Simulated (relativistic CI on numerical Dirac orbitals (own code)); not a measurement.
# Ions with 23 electrons, Lr⁸⁰⁺ to Bh⁸⁴⁺: levels along an isoelectronic sequence

How do the lowest levels of 23-electron ions move as Z rises from 103 to 107? Each ion is run with the same configurations.

The numbers are computed with relativistic CI on numerical Dirac orbitals (own code) version 2 (Dirac-Coulomb-Breit CI, KLI orbitals optimised for each configuration, model QED (radiative potential, 1s self-energy scaled to tabulated hydrogen-like ionisation energies)), except any that are marked as measured or tabulated.

### 1 Starting point

```
electrons      : 23
ions           : Lr⁸⁰⁺, Rf⁸¹⁺, Db⁸²⁺, Sg⁸³⁺, Bh⁸⁴⁺
configurations : [Ar] 3d5; [Ar] 3d3 4s2; [Ne] 3s2 3p5 3d6; [Ne] 3s2 3p4 3d7; [Ne] 3s 3p6 3d6; [Ar] 3d4 4s; [Ar] 3d4 4p
```

### 2 Lr⁸⁰⁺ (Z = 103)

Settings of the run:

```ini
atom Lr  Z=103  charge=80  electrons=23
nucleus A=266  rms_radius_fm=5.9465
hamiltonian dirac-coulomb  breit=on  qed=on  c_scale=1
orbitals kli  potential=per-configuration
slater_scale 1
correlation none
mixing on
configurations
  [Ar] 3d5
  [Ar] 3d3 4s2
  [Ne] 3s2 3p5 3d6
  [Ne] 3s2 3p4 3d7
  [Ne] 3s 3p6 3d6
  [Ar] 3d4 4s
  [Ar] 3d4 4p
end
```

Main fields of the result record, rounded:

```text
{
  "status": "converged",
  "levels [i, E_cm, J2, conf, term, w_term, jj, w_jj, g, tau_s]": [
    [0, 0, 5, "3s2 3p6 3d5", "2D", 0.2887, "3d5/2", 0.9954, 1.198, "-"],
    [1, 2565067.7, 5, "3s2 3p6 3d5", "6S", 0.2708, "3d3/2^3 3d5/2^2", 0.9939, 1.291, 2.17e-09],
    [2, 2684293.5, 11, "3s2 3p6 3d5", "2H", 0.4823, "3d3/2^3 3d5/2^2", 0.9983, 1.071, "-"],
    [3, 2689184.4, 7, "3s2 3p6 3d5", "4G", 0.2863, "3d3/2^3 3d5/2^2", 0.9982, 1.149, 5.322e-09],
    [4, 2728626.7, 3, "3s2 3p6 3d5", "4D", 0.3586, "3d3/2^3 3d5/2^2", 0.9972, 1.08, 2.545e-09],
    [5, 2774936.9, 9, "3s2 3p6 3d5", "2G", 0.3878, "3d3/2^3 3d5/2^2", 0.9967, 1.11, 8.062e-06],
    [6, 2836285.8, 5, "3s2 3p6 3d5", "2D", 0.4338, "3d3/2^3 3d5/2^2", 0.9942, 1.105, 3.518e-07],
    [7, 2885042, 7, "3s2 3p6 3d5", "2F", 0.3846, "3d3/2^3 3d5/2^2", 0.9967, 1.043, 7.904e-08],
    [8, 2920019.9, 1, "3s2 3p6 3d5", "2S", 0.3811, "3d3/2^3 3d5/2^2", 0.9897, 1.66, 2.022e-06],
    [9, 3148268.6, 3, "3s2 3p6 3d5", "2D", 0.6846, "3d3/2^3 3d5/2^2", 0.9906, 0.8033, 6.167e-08],
    [10, 5243763.8, 5, "3s2 3p6 3d5", "6S", 0.4058, "3d3/2^2 3d5/2^3", 0.9924, 1.328, 1.228e-09],
    [11, 5333924, 11, "3s2 3p6 3d5", "4G", 0.5172, "3d3/2^2 3d5/2^3", 0.9986, 1.079, 3.11e-09],
    [12, 5350853.9, 7, "3s2 3p6 3d5", "4D", 0.5247, "3d3/2^2 3d5/2^3", 0.9987, 1.195, 2.088e-09],
    [13, 5366350.7, 9, "3s2 3p6 3d5", "4G", 0.6617, "3d3/2^2 3d5/2^3", 0.9971, 1.127, 3.11e-09],
    [14, 5378269.7, 13, "3s2 3p6 3d5", "2I", 0.9996, "3d3/2^2 3d5/2^3", 0.9996, 1.051, 1.672e-08],
    [15, 5461223.5, 1, "3s2 3p6 3d5", "4D", 0.7971, "3d3/2^2 3d5/2^3", 0.9969, 0.3778, 1.648e-09],
    [16, 5468877.6, 3, "3s2 3p6 3d5", "4P", 0.539, "3d3/2^2 3d5/2^3", 0.9962, 1.138, 1.38e-09],
    [17, 5470917.1, 5, "3s2 3p6 3d5", "2F", 0.4263, "3d3/2^2 3d5/2^3", 0.9965, 1.011, 2.348e-09],
    [18, 5526432.5, 9, "3s2 3p6 3d5", "2H", 0.5402, "3d3/2^2 3d5/2^3", 0.9988, 1.079, 2.291e-09],
    [19, 5554651.8, 7, "3s2 3p6 3d5", "2G", 0.6126, "3d3/2^2 3d5/2^3", 0.9986, 0.964, 6.635e-09],
    "... 20 more rows left out ..."
  ],
  "lines, the strongest and those to the lowest levels [upper, lower, type, S_au, A_per_s, branching]": [
    [1, 0, "M1", 6.072, 4.607e+08, 0.9999],
    [3, 0, "M1", 2.863, 1.877e+08, 0.9991],
    [4, 0, "M1", 2.868, 3.929e+08, 1],
    [6, 0, "M1", 0.02266, 2.324e+06, 0.8176],
    [7, 0, "M1", 0.156, 1.263e+07, 0.9982],
    [9, 0, "M1", 0.07483, 1.575e+07, 0.9711],
    [10, 1, "M1", 8.463, 7.313e+08, 0.8981],
    [11, 2, "M1", 6.592, 2.756e+08, 0.8573],
    [12, 1, "M1", 1.646, 1.2e+08, 0.2506],
    [13, 2, "M1", 2.089, 1.087e+08, 0.3381]
  ],
  "n_levels_all": 803,
  "total_energy [Ha]": -30116.886434,
  "configurations [conf, odd, states, E_av_cm, breit_Ha, qed_Ha, corr_Ha]": [
    ["3s2 3p6 3d5", 0, 252, 5.54095e+06, 49.93, 40.58, "-"],
    ["3s2 3p6 3d3 4s2", 0, 120, 6.93158e+07, 49.69, 41.09, "-"],
    ["3s2 3p5 3d6", 1, 1260, 1.606e+07, 49.46, 40.45, "-"],
    ["3s2 3p4 3d7", 0, 1800, 2.6683e+07, 49.01, 40.32, "-"],
    ["3s 3p6 3d6", 0, 420, 2.87591e+07, 49.55, 39.93, "-"],
    ["3s2 3p6 3d4 4s", 0, 420, 3.7201e+07, 49.8, 40.83, "-"],
    ["3s2 3p6 3d4 4p", 1, 1260, 4.20825e+07, 49.82, 40.64, "-"]
  ],
  "radial 3s2 3p6 3d5 [Ha, bohr]": {"<r^-3>(3d)": 2381.3, "<r^1>(3d)": 0.11291, "<r^2>(3d)": 0.014768, "<r^4>(3d)": 0.00036545, "F2(3d,3d)": 4.1178, "F4(3d,3d)": 2.6599, "zeta(3d)": 4.9816}
}
```

Wall time 0.51 s (1 thread, shared host).

### 3 Rf⁸¹⁺ (Z = 104)

Changes to the settings of step 2:

```diff
@@ -1,3 +1,3 @@
-atom Lr  Z=103  charge=80  electrons=23
-nucleus A=266  rms_radius_fm=5.9465
+atom Rf  Z=104  charge=81  electrons=23
+nucleus A=267  rms_radius_fm=5.9532
 hamiltonian dirac-coulomb  breit=on  qed=on  c_scale=1
```

From the record:

```text
{
  "status": "converged",
  "levels [i, E_cm, J2, conf, term, w_term, jj, w_jj, g, tau_s]": [
    [0, 0, 5, "3s2 3p6 3d5", "2D", 0.2893, "3d5/2", 0.9956, 1.197, "-"],
    [1, 2687859, 5, "3s2 3p6 3d5", "6S", 0.2695, "3d3/2^3 3d5/2^2", 0.9942, 1.29, 1.893e-09],
    [2, 2806851.9, 11, "3s2 3p6 3d5", "2H", 0.4829, "3d3/2^3 3d5/2^2", 0.9983, 1.07, "-"],
    [3, 2812765.2, 7, "3s2 3p6 3d5", "4G", 0.2859, "3d3/2^3 3d5/2^2", 0.9983, 1.148, 4.651e-09],
    [4, 2853344.8, 3, "3s2 3p6 3d5", "4D", 0.3583, "3d3/2^3 3d5/2^2", 0.9973, 1.079, 2.227e-09],
    [5, 2899288.2, 9, "3s2 3p6 3d5", "2G", 0.3888, "3d3/2^3 3d5/2^2", 0.9969, 1.109, 6.819e-06],
    [6, 2961853.2, 5, "3s2 3p6 3d5", "2D", 0.4353, "3d3/2^3 3d5/2^2", 0.9945, 1.104, 3.108e-07],
    [7, 3011077.2, 7, "3s2 3p6 3d5", "2F", 0.3842, "3d3/2^3 3d5/2^2", 0.9969, 1.042, 6.883e-08],
    [8, 3047577.9, 1, "3s2 3p6 3d5", "2S", 0.3819, "3d3/2^3 3d5/2^2", 0.9903, 1.657, 1.75e-06],
    [9, 3278693.6, 3, "3s2 3p6 3d5", "2D", 0.6855, "3d3/2^3 3d5/2^2", 0.9911, 0.8031, 5.456e-08],
    [10, 5490553.3, 5, "3s2 3p6 3d5", "6S", 0.4062, "3d3/2^2 3d5/2^3", 0.9928, 1.328, 1.073e-09],
    [11, 5580379.7, 11, "3s2 3p6 3d5", "4G", 0.5174, "3d3/2^2 3d5/2^3", 0.9987, 1.078, 2.717e-09],
    [12, 5598474.4, 7, "3s2 3p6 3d5", "4D", 0.5248, "3d3/2^2 3d5/2^3", 0.9988, 1.195, 1.824e-09],
    [13, 5613582.1, 9, "3s2 3p6 3d5", "4G", 0.662, "3d3/2^2 3d5/2^3", 0.9973, 1.126, 2.717e-09],
    "... 26 more rows left out ..."
  ],
  "n_levels_all": 803,
  "total_energy [Ha]": -30846.678901,
  "configurations [conf, odd, states, E_av_cm, breit_Ha, qed_Ha, corr_Ha]": [
    ["3s2 3p6 3d5", 0, 252, 5.79038e+06, 51.76, 42.14, "-"],
    ["3s2 3p6 3d3 4s2", 0, 120, 7.07374e+07, 51.51, 42.66, "-"],
    ["3s2 3p5 3d6", 1, 1260, 1.66969e+07, 51.27, 42, "-"],
    ["3s2 3p4 3d7", 0, 1800, 2.77087e+07, 50.8, 41.86, "-"],
    ["3s 3p6 3d6", 0, 420, 2.99626e+07, 51.36, 41.46, "-"],
    ["3s2 3p6 3d4 4s", 0, 420, 3.80349e+07, 51.62, 42.4, "-"],
    ["3s2 3p6 3d4 4p", 1, 1260, 4.31345e+07, 51.65, 42.2, "-"]
  ]
}
```

It took 0.48 s on 1 thread, shared host.

### 4 Db⁸²⁺ (Z = 105)

Changes to the settings of step 3:

```diff
@@ -1,3 +1,3 @@
-atom Rf  Z=104  charge=81  electrons=23
-nucleus A=267  rms_radius_fm=5.9532
+atom Db  Z=105  charge=82  electrons=23
+nucleus A=268  rms_radius_fm=5.9599
 hamiltonian dirac-coulomb  breit=on  qed=on  c_scale=1
```

From the record:

```text
{
  "status": "converged",
  "levels [i, E_cm, J2, conf, term, w_term, jj, w_jj, g, tau_s]": [
    [0, 0, 5, "3s2 3p6 3d5", "2D", 0.2898, "3d5/2", 0.9958, 1.195, "-"],
    [1, 2814990.1, 5, "3s2 3p6 3d5", "6S", 0.2682, "3d3/2^3 3d5/2^2", 0.9945, 1.289, 1.653e-09],
    [2, 2933706.7, 11, "3s2 3p6 3d5", "2H", 0.4835, "3d3/2^3 3d5/2^2", 0.9984, 1.07, "-"],
    [3, 2940673.3, 7, "3s2 3p6 3d5", "4G", 0.2854, "3d3/2^3 3d5/2^2", 0.9984, 1.147, 4.071e-09],
    [4, 2982409.6, 3, "3s2 3p6 3d5", "4D", 0.358, "3d3/2^3 3d5/2^2", 0.9975, 1.077, 1.952e-09],
    [5, 3027954.4, 9, "3s2 3p6 3d5", "2G", 0.3899, "3d3/2^3 3d5/2^2", 0.9971, 1.108, 5.772e-06],
    [6, 3091746.4, 5, "3s2 3p6 3d5", "2D", 0.4367, "3d3/2^3 3d5/2^2", 0.9948, 1.104, 2.747e-07],
    [7, 3141442, 7, "3s2 3p6 3d5", "2F", 0.3839, "3d3/2^3 3d5/2^2", 0.997, 1.041, 6.001e-08],
    [8, 3179469.6, 1, "3s2 3p6 3d5", "2S", 0.3827, "3d3/2^3 3d5/2^2", 0.9908, 1.654, 1.512e-06],
    [9, 3413461.4, 3, "3s2 3p6 3d5", "2D", 0.6863, "3d3/2^3 3d5/2^2", 0.9916, 0.8028, 4.832e-08],
    [10, 5746039.2, 5, "3s2 3p6 3d5", "6S", 0.4066, "3d3/2^2 3d5/2^3", 0.9933, 1.327, 9.396e-10],
    [11, 5835482.2, 11, "3s2 3p6 3d5", "4G", 0.5175, "3d3/2^2 3d5/2^3", 0.9988, 1.078, 2.376e-09],
    [12, 5854772, 7, "3s2 3p6 3d5", "4D", 0.525, "3d3/2^2 3d5/2^3", 0.9989, 1.194, 1.596e-09],
    [13, 5869473.9, 9, "3s2 3p6 3d5", "4G", 0.6623, "3d3/2^2 3d5/2^3", 0.9974, 1.125, 2.376e-09],
    "... 26 more rows left out ..."
  ],
  "n_levels_all": 803,
  "total_energy [Ha]": -31590.665256,
  "configurations [conf, odd, states, E_av_cm, breit_Ha, qed_Ha, corr_Ha]": [
    ["3s2 3p6 3d5", 0, 252, 6.04848e+06, 53.65, 43.74, "-"],
    ["3s2 3p6 3d3 4s2", 0, 120, 7.21584e+07, 53.4, 44.28, "-"],
    ["3s2 3p5 3d6", 1, 1260, 1.73586e+07, 53.14, 43.59, "-"],
    ["3s2 3p4 3d7", 0, 1800, 2.87752e+07, 52.65, 43.44, "-"],
    ["3s 3p6 3d6", 0, 420, 3.12165e+07, 53.23, 43.04, "-"],
    ["3s2 3p6 3d4 4s", 0, 420, 3.88729e+07, 53.51, 44.01, "-"],
    ["3s2 3p6 3d4 4p", 1, 1260, 4.42002e+07, 53.54, 43.81, "-"]
  ]
}
```

Run time: 0.5 s. Hardware: 1 thread, shared host.

### 5 Sg⁸³⁺ (Z = 106)

Changes to the settings of step 4:

```diff
@@ -1,3 +1,3 @@
-atom Db  Z=105  charge=82  electrons=23
-nucleus A=268  rms_radius_fm=5.9599
+atom Sg  Z=106  charge=83  electrons=23
+nucleus A=269  rms_radius_fm=5.9666
 hamiltonian dirac-coulomb  breit=on  qed=on  c_scale=1
```

From the record:

```text
{
  "status": "converged",
  "levels [i, E_cm, J2, conf, term, w_term, jj, w_jj, g, tau_s]": [
    [0, 0, 5, "3s2 3p6 3d5", "2D", 0.2903, "3d5/2", 0.996, 1.194, "-"],
    [1, 2946566.9, 5, "3s2 3p6 3d5", "6S", 0.267, "3d3/2^3 3d5/2^2", 0.9949, 1.288, 1.446e-09],
    [2, 3064963.1, 11, "3s2 3p6 3d5", "2H", 0.484, "3d3/2^3 3d5/2^2", 0.9985, 1.069, "-"],
    [3, 3073014.6, 7, "3s2 3p6 3d5", "4G", 0.285, "3d3/2^3 3d5/2^2", 0.9984, 1.147, 3.569e-09],
    [4, 3115927, 3, "3s2 3p6 3d5", "4D", 0.3577, "3d3/2^3 3d5/2^2", 0.9976, 1.076, 1.713e-09],
    [5, 3161041.2, 9, "3s2 3p6 3d5", "2G", 0.3909, "3d3/2^3 3d5/2^2", 0.9972, 1.108, 4.889e-06],
    [6, 3226071.1, 5, "3s2 3p6 3d5", "2D", 0.438, "3d3/2^3 3d5/2^2", 0.9951, 1.103, 2.43e-07],
    [7, 3276242, 7, "3s2 3p6 3d5", "2F", 0.3835, "3d3/2^3 3d5/2^2", 0.9972, 1.04, 5.238e-08],
    [8, 3315801.3, 1, "3s2 3p6 3d5", "2S", 0.3834, "3d3/2^3 3d5/2^2", 0.9913, 1.651, 1.306e-06],
    [9, 3552678.7, 3, "3s2 3p6 3d5", "2D", 0.687, "3d3/2^3 3d5/2^2", 0.9921, 0.8026, 4.282e-08],
    [10, 6010433.7, 5, "3s2 3p6 3d5", "6S", 0.407, "3d3/2^2 3d5/2^3", 0.9937, 1.327, 8.236e-10],
    [11, 6099443.3, 11, "3s2 3p6 3d5", "4G", 0.5177, "3d3/2^2 3d5/2^3", 0.9988, 1.077, 2.082e-09],
    [12, 6119958.8, 7, "3s2 3p6 3d5", "4D", 0.5251, "3d3/2^2 3d5/2^3", 0.9989, 1.194, 1.398e-09],
    [13, 6134237.8, 9, "3s2 3p6 3d5", "4G", 0.6626, "3d3/2^2 3d5/2^3", 0.9976, 1.125, 2.081e-09],
    "... 26 more rows left out ..."
  ],
  "n_levels_all": 803,
  "total_energy [Ha]": -32349.258208,
  "configurations [conf, odd, states, E_av_cm, breit_Ha, qed_Ha, corr_Ha]": [
    ["3s2 3p6 3d5", 0, 252, 6.31546e+06, 55.6, 45.38, "-"],
    ["3s2 3p6 3d3 4s2", 0, 120, 7.35775e+07, 55.35, 45.94, "-"],
    ["3s2 3p5 3d6", 1, 1260, 1.8046e+07, 55.07, 45.22, "-"],
    ["3s2 3p4 3d7", 0, 1800, 2.98844e+07, 54.56, 45.06, "-"],
    ["3s 3p6 3d6", 0, 420, 3.25231e+07, 55.16, 44.65, "-"],
    ["3s2 3p6 3d4 4s", 0, 420, 3.97144e+07, 55.46, 45.66, "-"],
    ["3s2 3p6 3d4 4p", 1, 1260, 4.52798e+07, 55.49, 45.45, "-"]
  ]
}
```

Run time: 0.49 s. Hardware: 1 thread, shared host.

### 6 Bh⁸⁴⁺ (Z = 107)

Changes to the settings of step 5:

```diff
@@ -1,3 +1,3 @@
-atom Sg  Z=106  charge=83  electrons=23
-nucleus A=269  rms_radius_fm=5.9666
+atom Bh  Z=107  charge=84  electrons=23
+nucleus A=270  rms_radius_fm=5.9733
 hamiltonian dirac-coulomb  breit=on  qed=on  c_scale=1
```

From the record:

```text
{
  "status": "converged",
  "levels [i, E_cm, J2, conf, term, w_term, jj, w_jj, g, tau_s]": [
    [0, 0, 5, "3s2 3p6 3d5", "2D", 0.2908, "3d5/2", 0.9962, 1.193, "-"],
    [1, 3082696.9, 5, "3s2 3p6 3d5", "6S", 0.2659, "3d3/2^3 3d5/2^2", 0.9952, 1.286, 1.267e-09],
    [2, 3200728.1, 11, "3s2 3p6 3d5", "2H", 0.4845, "3d3/2^3 3d5/2^2", 0.9985, 1.068, "-"],
    [3, 3209896.2, 7, "3s2 3p6 3d5", "4G", 0.2846, "3d3/2^3 3d5/2^2", 0.9985, 1.146, 3.132e-09],
    [4, 3254004.5, 3, "3s2 3p6 3d5", "4D", 0.3573, "3d3/2^3 3d5/2^2", 0.9977, 1.075, 1.505e-09],
    [5, 3298655.9, 9, "3s2 3p6 3d5", "2G", 0.3918, "3d3/2^3 3d5/2^2", 0.9974, 1.107, 4.145e-06],
    [6, 3364934.9, 5, "3s2 3p6 3d5", "2D", 0.4393, "3d3/2^3 3d5/2^2", 0.9954, 1.102, 2.15e-07],
    [7, 3415584.6, 7, "3s2 3p6 3d5", "2G", 0.3837, "3d3/2^3 3d5/2^2", 0.9973, 1.04, 4.577e-08],
    [8, 3456680.9, 1, "3s2 3p6 3d5", "2S", 0.3841, "3d3/2^3 3d5/2^2", 0.9918, 1.648, 1.127e-06],
    [9, 3696453.3, 3, "3s2 3p6 3d5", "2D", 0.6878, "3d3/2^3 3d5/2^2", 0.9926, 0.8023, 3.799e-08],
    [10, 6283951.9, 5, "3s2 3p6 3d5", "6S", 0.4074, "3d3/2^2 3d5/2^3", 0.994, 1.327, 7.229e-10],
    [11, 6372477.6, 11, "3s2 3p6 3d5", "4G", 0.5178, "3d3/2^2 3d5/2^3", 0.9989, 1.077, 1.826e-09],
    [12, 6394250, 7, "3s2 3p6 3d5", "4D", 0.5252, "3d3/2^2 3d5/2^3", 0.999, 1.193, 1.227e-09],
    [13, 6408088.8, 9, "3s2 3p6 3d5", "4G", 0.6628, "3d3/2^2 3d5/2^3", 0.9977, 1.124, 1.826e-09],
    "... 26 more rows left out ..."
  ],
  "n_levels_all": 803,
  "total_energy [Ha]": -33122.894474,
  "configurations [conf, odd, states, E_av_cm, breit_Ha, qed_Ha, corr_Ha]": [
    ["3s2 3p6 3d5", 0, 252, 6.59155e+06, 57.62, 47.06, "-"],
    ["3s2 3p6 3d3 4s2", 0, 120, 7.49933e+07, 57.36, 47.64, "-"],
    ["3s2 3p5 3d6", 1, 1260, 1.87603e+07, 57.06, 46.89, "-"],
    ["3s2 3p4 3d7", 0, 1800, 3.10381e+07, 56.53, 46.72, "-"],
    ["3s 3p6 3d6", 0, 420, 3.38845e+07, 57.15, 46.29, "-"],
    ["3s2 3p6 3d4 4s", 0, 420, 4.0559e+07, 57.48, 47.35, "-"],
    ["3s2 3p6 3d4 4p", 1, 1260, 4.6373e+07, 57.5, 47.13, "-"]
  ]
}
```

It took 0.49 s on 1 thread, shared host.

### 7 Along the sequence

```tsv
ion	lowest level	LS (%)	jj (%)	excitation 1 (eV)	excitation 2 (eV)	excitation 3 (eV)
Lr⁸⁰⁺	3d5 [3d5/2] J=5/2	29	100	318.03	332.81	333.42
Rf⁸¹⁺	3d5 [3d5/2] J=5/2	29	100	333.25	348.01	348.74
Db⁸²⁺	3d5 [3d5/2] J=5/2	29	100	349.01	363.73	364.60
Sg⁸³⁺	3d5 [3d5/2] J=5/2	29	100	365.33	380.01	381.01
Bh⁸⁴⁺	3d5 [3d5/2] J=5/2	29	100	382.21	396.84	397.98
```

### 8 Outcome

| quantity | value |
| --- | --- |
| lowest level, first ion | 3d5 [3d5/2] J=5/2 |
| lowest level, last ion | 3d5 [3d5/2] J=5/2 |
| changes of the lowest level | none |
| mean jj purity of the low levels | 100 % |

In words: The lowest level stays 3d5 [3d5/2] J=5/2 throughout. Only the listed configurations are in the model.
